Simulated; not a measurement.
A first try at a calculation of the elastic constants of As2S, space group I4_1/amd, using the program's Python interface.

The script, `as2s_elastic.py`:
```python
"""Stiffness tensor and moduli of As2S."""

from dataclasses import dataclass
import warnings

import dft as az
import numpy as np


@dataclass(frozen=True)
class Options:
    functional: str = "pbe"
    occupations: str = "Fixed"
    kgrid: tuple[int, ...] = (6, 6, 6)


opts = Options()


def main() -> None:
    warnings.simplefilter("ignore", az.DeckWarning)

    lattice = az.Lattice.of(
        (-3.50648, 3.50648, 2.485919),
        (3.50648, -3.50648, 2.485919),
        (3.50648, 3.50648, -2.485919),
    )
    sites = [
        ("As", (0.875, 0.125, 0.75)),
        ("As", (0.375, 0.125, 0.25)),
        ("As", (0.875, 0.625, 0.75)),
        ("As", (0.875, 0.125, 0.25)),
        ("S", (0.5, 0.5, 0.0)),
        ("S", (0.25, 0.75, 0.5)),
    ]
    structure = az.Crystal(lattice=lattice)
    for symbol, position in sites:
        structure = structure.atom(symbol, position)

    base = (
        structure.calculation()
        .functional(opts.functional)
        .occupations(opts.occupations)
        .kpoints(*opts.kgrid)
    )
    result = base.elastic("relaxed_ion", amplitude=0.005).run(threads=1)
    elastic = result.elastic

    print("C_ij (GPa), Voigt order xx yy zz yz xz xy")
    for row in elastic.c_gpa:
        print(" ".join(f"{value:8.1f}" for value in row))
    print("smallest eigenvalue of C:", round(elastic.stability.min_eigenvalue_gpa, 1), "GPa; tensor positive definite:", elastic.stability.min_eigenvalue_gpa > 0)
    # averaged moduli need a positive definite tensor
    if elastic.stability.min_eigenvalue_gpa > 0:
        m = elastic.moduli
        anisotropy = 5 * m.g_voigt_gpa / m.g_reuss_gpa + m.k_voigt_gpa / m.k_reuss_gpa - 6
        print(f"Voigt K {m.k_voigt_gpa:.1f} G {m.g_voigt_gpa:.1f}; Reuss K {m.k_reuss_gpa:.1f} G {m.g_reuss_gpa:.1f}; universal anisotropy index {anisotropy:.3f}")


if __name__ == "__main__":
    main()
```

```console
$ python as2s_elastic.py
RunWarning: iter 1: σ=0 fill of 36 bands saw a band overlap (occupied 10.0099 eV > unoccupied 9.3291 eV) — on an unconverged iterate often a transient of an unconverged empty band; one that stands at the close is told there (band_overlap_at_count); if the run fails to converge, the spectrum is likely genuinely metallic at σ=0 — use a smearing of finite width or the tetrahedron method (which not every kind of run takes: see the entry of scf.occupations.method in the input reference), with at least one empty band (raise scf.n_extra_bands, or leave it out; where the count is already the smallest k-point's plane-wave count, raise basis.ecutwfc first)
RunWarning: the bands overlap at the fill by count (36 filled at each k-point of a channel): the highest filled level, 10.034948 eV at k-index 13, stands 0.6755 eV over the lowest empty one, 9.359478 eV at k-index 26, so that a fill of the lowest levels lies lower and no gap is reported. A metal, or a carrier in a host's bands, wants a smearing of finite width or the tetrahedron method (`scf.occupations.method`). A defect's level that its images broaden is meant whole, and this fill is then the right one; a shifted mesh or single k-points narrow the overlap
Traceback (most recent call last):
  File "as2s_elastic.py", line 61, in <module>
    main()
    ~~~~^^
  File "as2s_elastic.py", line 46, in main
    result = base.elastic("relaxed_ion", amplitude=0.005).run(threads=1)
  ...
dft.NonConvergedError: elastic constants: the member of strain η1, δ = -1.0e-2 was refused. The lowest bands are filled with no smearing (scf.occupations.method: fixed, or a scf.occupations.width too small to smear), and the least direct gap between the highest filled and the lowest empty band is narrow for the strain: 1.318e-2 eV in the unstrained reference solve (k-index 11) and 4.578e-3 eV here (k-index 19), together less than 15 eV times the strain. Bands that move against each other that fast can have crossed between the two solves and moved apart again, which the two gaps do not show; the elastic constants would then depend on elastic.amplitude. Either make elastic.amplitude more than 12 times smaller, tighten scf.convergence.dr2_threshold (unset: the batch's own, tighter default), and check that a still smaller elastic.amplitude gives the same result; or set scf.occupations.method: fermi_dirac with scf.occupations.width left out (that changes the method: the result is a smeared one, and can differ much where the gap is narrow; this check is not made under a smearing, and the result can still depend on the amplitude or on the k-point mesh: how to check it, for each kind [...]
The last result that the run could keep is in <dir> where next_state_free_energy_ev on a file's second line is a number, the run has left its state, where lower_state_in_no_save there is true it has gone on to a lower one that no save has, where lower_state_not_kept there is true it has shown a lower one that it does not keep, where withdrawn there is true it has taken that telling back, where relaxation_convergence_pending there is true the relaxation had not been seen to end on it, where checkpoint_pending there is true a resume need not go on from it, and where ended_on there is non_converged, with further_exchange_loops ahead (goes_on_to, as later_telling there has it, where it stands), the run gives no result, that one neither; one whose goes_on_to is unconverged_end is of a structure not shown to be relaxed.
```
(Warnings from the package without file and line, shortened, repeats left out; library frames cut from the traceback.)

Find the fault and give the corrected script.

The fault: fixed occupations, though the bands overlap at this level of theory. The change:

```diff
--- before
+++ after
@@ -12,3 +12,4 @@
     functional: str = "pbe"
-    occupations: str = "Fixed"
+    occupations: str = "fermi_dirac"
+    sigma: float = 0.1
     kgrid: tuple[int, ...] = (6, 6, 6)
@@ -42,3 +43,3 @@
         .functional(opts.functional)
-        .occupations(opts.occupations)
+        .occupations(opts.occupations, width=opts.sigma)
         .kpoints(*opts.kgrid)
```

The mended script runs so:

`python as2s_elastic.py` gives:
```text
C_ij (GPa), Voigt order xx yy zz yz xz xy
   119.3     41.2     50.9      0.0      0.0     -0.0
    41.2    119.3     50.9      0.0      0.0     -0.0
    50.7     50.7    159.6      0.0      0.0     -0.0
     0.0      0.0     -0.0     43.4      0.0      0.0
     0.0      0.0      0.0      0.0     43.4      0.0
     0.0      0.0     -0.0      0.0      0.0     31.5
smallest eigenvalue of C: 31.5 GPa; tensor positive definite: True
Voigt K 76.0 G 40.7; Reuss K 74.0 G 39.7; universal anisotropy index 0.142
```

Notes:
- The mesh is modest for a metal, so energies can be off by several to tens of meV an atom and pressures by half a GPa or more; differences at equal mesh fare better.
- A positive definite tensor excludes instabilities under uniform strain alone; phonons elsewhere in the zone can still be imaginary.
- This cell is a computed structure, which may not be the phase found in nature.
- The constants belong to the cell that was strained; where it wasn't relaxed first it may be under stress.
- Wall time of the script: 12 min on 1 thread of Arm Neoverse V2, on a shared host, peak memory 0.67 GiB.

(A comment or docstring line of the script was reworded after the run, the code is as it ran.)
